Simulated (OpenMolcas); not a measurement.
# BrCl (bromine chloride): HF/3-21G

We compute a single-point energy of BrCl (bromine chloride). 

The calculation is run with OpenMolcas 26.06.

8 further runs of the same task are left out: 8 set aside as unsound or not needed.

**What was measured.**

NIST CCCBDB quotes, for the gas: dipole moment 0.52 D.

The runs below are set against these values where they give the same quantity.

## 1. The structure to begin with

BrCl has 2 atoms, charge 0, and is taken as a singlet. SMILES: `ClBr`. Geometry: the measured bond length.

Bond lengths: Cl1–Br2 2.136 Å.

## 2. A single-point energy at HF/3-21G

The input, job.input:

```
&gateway
baslib
$CurrDir
coord
2
angstrom
Cl       0.000000       0.000000       0.000000
Br       0.000000       0.000000       2.136065
basis
3-21G
group
NoSym
&seward
&scf
thresholds
1e-07 0.0001 0.0001 0.001
prorbitals
1 1
```

The basis set 3-21G is read from a file made from the Basis Set Exchange's data (not shown).

Command:

```console
export MOLCAS_MEM=1860
pymolcas job.input > job.log
```

The program printed:

```text
--- Start Module: gateway ---

                                              &GATEWAY

                       available to each process: 1.9 GB of memory, 1 thread

 Basis Set     1 Label: CL.3-21G
 Basis set is read from library:.
 basistype.tbl is not found

 Basis Set     2 Label: BR.3-21G
 Basis set is read from library:.
 basistype.tbl is not found

++    Symmetry information:
      ---------------------

                    Character Table for C1

                             E
                    a        1  x, y, xy, Rz, z, xz, Ry, yz, Rx, I
--

++    Basis set information:
      ----------------------

      Basis set label: CL.3-21G.........

      Electronic valence basis set:
      ------------------
      Associated Effective Charge  17.000000 au
      Associated Actual Charge     17.000000 au
      Nuclear Model: Point charge

      Shell  nPrim  nBasis  Cartesian Spherical Contaminant
         s       9       4        X
         p       6       3        X

      Basis set label: BR.3-21G.........

      Electronic valence basis set:
      ------------------
      Associated Effective Charge  35.000000 au
      Associated Actual Charge     35.000000 au
      Nuclear Model: Point charge

      Shell  nPrim  nBasis  Cartesian Spherical Contaminant
         s      12       5        X
         p       9       4        X
         d       3       1                 X
--

++    Molecular structure info:
      -------------------------

                    ************************************************
                    **** Cartesian Coordinates / bohr, angstrom ****
                    ************************************************

     Center  Label                x              y              z                     x              y              z
        1      CL1              0.000000       0.000000       0.000000              0.000000       0.000000       0.000000
        2      BR2              0.000000       0.000000       4.036578              0.000000       0.000000       2.136065
--

            Nuclear Potential Energy            147.40208761 au

--- Stop Module: gateway /rc=_RC_ALL_IS_WELL_ ---

--- Start Module: seward ---

                                              &SEWARD

                       available to each process: 1.9 GB of memory, 1 thread

               SEWARD will generate:
                  Multipole Moment integrals up to order  2
                  Kinetic Energy integrals
                  Nuclear Attraction integrals (point charge)
                  One-Electron Hamiltonian integrals
                  Velocity integrals
                  Orbital angular momentum around (  0.0000   0.0000   2.7972 )
                  Velocity quadrupole around (  0.0000   0.0000   2.7972 )
                  Two-Electron Repulsion integrals

                   Integrals are discarded if absolute value <: 1.00E-14
                   Integral cutoff threshold is set to       <: 1.00E-16

            Nuclear Potential Energy            147.40208761 au

      Basis set specifications :
      Symmetry species         a
      Basis functions           35

--- Stop Module: seward /rc=_RC_ALL_IS_WELL_ ---

--- Start Module: scf ---

                                                &SCF

                       available to each process: 1.9 GB of memory, 1 thread

++    Input section:
      --------------

      Header of the integral files:

      Cartesian coordinates in angstrom:
      -----------------------------------------------------
      No.  Label        X            Y            Z
      -----------------------------------------------------
       1   CL1        0.00000000   0.00000000   0.00000000
       2   BR2        0.00000000   0.00000000   2.13606500
      -----------------------------------------------------
      Nuclear repulsion energy =  147.40208761
--

++    Orbital specifications:
      -----------------------

      Symmetry species               1
                                     a
      Frozen orbitals                0
      Occupied orbitals             26
      Secondary orbitals             9
      Deleted orbitals               0
      Total number of orbitals      35
      Number of basis functions     35
--

      Molecular charge                           0.000

++    Optimization specifications:
      ----------------------------

      SCF Algorithm: Conventional
      Minimized density differences are used
      Number of density matrices in core                 5
      Maximum number of NDDO SCF iterations            400
      Maximum number of HF SCF iterations              400
      Threshold for SCF energy change             1.00E-07
      Threshold for density matrix                1.00E-04
      Threshold for Fock matrix                   1.00E-04
      Threshold for linear dependence             1.00E-09
      Threshold at which DIIS is turned on        1.50E-01
      Maximum depth in the DIIS procedure                5
      Maximum depth in the BFGS Hessian update          30
      Threshold at which QNR/C2DIIS is turned on  7.50E-02
      Threshold for Norm(delta) (QNR/C2DIIS)      1.00E-03
      All orbitals punched on: SCFORB
--

      Input vectors read from INPORB
      Orbital file label: *Guess orbitals

++ Convergence information
                                   SCF        iterations: Energy and convergence statistics

Iter     Tot. SCF        One-elec.       Two-elec.     Energy      Max Dij or  Max Fij      DNorm      TNorm      AccCon     Time
         Energy          Energy          Energy        Change      Delta Norm                                                in Sec.

 The total and one-electron energies are shifted by a value of      3000. a.u.

   1   -17.244625641 -1496.117168825  1331.470455573   0.00E+00    1.11E-01*   3.78E-01*    1.18E+01   3.22E+02   None         0.
   2   -17.301423825 -1495.442667679  1330.739156243  -5.68E-02*   2.13E-02*   1.07E-02*    8.45E-01   3.22E+02   EDIIS        0.
   3   -17.302264769 -1495.474541752  1330.770189372  -8.41E-04*   2.54E-03*   2.64E-03*    6.14E-02   3.22E+02   c2DIIS       0.
   4   -17.302309770 -1495.468160408  1330.763763026  -4.50E-05*   5.46E-04    2.60E-04*    8.25E-03   3.22E+02   QNRc2DIIS    0.
   5   -17.302310494 -1495.468879174  1330.764481069  -7.23E-07*   2.48E-04    1.32E-04*    2.57E-03   3.22E+02   QNRc2DIIS    0.
   6   -17.302310597 -1495.469796787  1330.765398578  -1.04E-07*   3.48E-05    1.38E-05     4.01E-04   3.22E+02   QNRc2DIIS    0.
   7   -17.302310599 -1495.469525274  1330.765127063  -2.12E-09    1.33E-05    3.31E-06     9.46E-05   3.22E+02   QNRc2DIIS    0.

       Convergence after   7 Iterations
--

 *****************************************************************************************************************************
 *                                             SCF/KS-DFT Program, Final results                                             *
 *                                                       Final Results                                                       *
 *****************************************************************************************************************************

::    Total SCF energy                              -3017.3023105994
      One-electron energy                           -4495.4695252736
      Two-electron energy                            1330.7651270628
      Nuclear repulsion energy                        147.4020876114
      Kinetic energy (interpolated)                  3025.3498243277
      Virial theorem                                    0.9973399725
      Total spin, S(S+1)                                0.0000000000
      Total spin, S                                     0.0000000000
      Max non-diagonal density matrix element           0.0000178921
      Max non-diagonal Fock matrix element              0.0000024010

      All orbitals with orbital energies smaller than  E(LUMO)+0.5 are printed

++    Molecular orbitals:
      -------------------

      Title: SCF orbitals

      Molecular orbitals for symmetry species 1: a

          Orbital            1         2         3         4         5         6         7         8         9        10
          Energy         -486.8407 -104.1485  -64.8489  -58.0376  -58.0349  -58.0349  -10.5447   -9.8432   -8.0087   -8.0027
          Occ. No.          2.0000    2.0000    2.0000    2.0000    2.0000    2.0000    2.0000    2.0000    2.0000    2.0000

          Orbital           11        12        13        14        15        16        17        18        19        20
          Energy           -8.0027   -7.4282   -7.4118   -7.4118   -3.1580   -3.1514   -3.1514   -3.1331   -3.1331   -1.1810
          Occ. No.          2.0000    2.0000    2.0000    2.0000    2.0000    2.0000    2.0000    2.0000    2.0000    2.0000

          Orbital           21        22        23        24        25        26        27
          Energy           -0.9758   -0.5482   -0.5435   -0.5435   -0.4256   -0.4256    0.0105
          Occ. No.          2.0000    2.0000    2.0000    2.0000    2.0000    2.0000    0.0000

--

++    Molecular charges:
      ------------------

      Mulliken charges per centre and basis function type
      ---------------------------------------------------

                CL1     BR2
      1s       5.9959  7.9981
      2px      3.9998  6.0003
      2pz      3.1432  4.8647
      2py      3.9998  6.0003
      3d2+     0.0000  2.0000
      3d1+     0.0000  1.9999
      3d0      0.0000  1.9981
      3d1-     0.0000  1.9999
      3d2-     0.0000  2.0000
      Total   17.1387 34.8613

      N-E     -0.1387  0.1387

      Total electronic charge=   52.000000

      Total            charge=   -0.000000
--

++    Molecular properties:
      ---------------------

      Charge (e):
                      =   -0.0000
      Dipole Moment (debye):
      Origin of the operator (angstrom)=    0.0000    0.0000    1.4802
                   X= -2.5729E-15               Y= -3.6731E-16               Z=  1.1398E+00           Total=  1.1398E+00
      Quadrupole Moment (debye*angstrom):
      Origin of the operator (angstrom)=    0.0000    0.0000    1.4802
                  XX= -3.1521E+01              XY= -1.0967E-14              XZ= -2.6425E-15              YY= -3.1521E+01
                  YZ= -1.2599E-15              ZZ= -3.0410E+01
      In traceless form (debye*angstrom)
                  XX= -5.5562E-01              XY= -1.6450E-14              XZ= -3.9638E-15              YY= -5.5562E-01
                  YZ= -1.8899E-15              ZZ=  1.1112E+00
--

--- Stop Module: scf /rc=_RC_ALL_IS_WELL_ ---

.##################.
.# Happy landing! #.
.##################.

    Timing: Wall=1.11 User=0.92 System=0.19
```

It took 1.3 s on 1 thread of Arm Neoverse V2, shared host; peak memory 0.37 GiB.

## 3. Summary of results

Level: HF/3-21G.

| quantity | value |
| --- | --- |
| total energy | -3017.30231 Eh |
| dipole moment | 1.14 D |
| HOMO energy | -11.58 eV |
| LUMO energy | 0.29 eV |
| HOMO–LUMO gap | 11.87 eV |

In words: Experiment gives 0.52 D for the dipole moment (NIST CCCBDB), so the computed value is 0.62 D (119 %) too high.
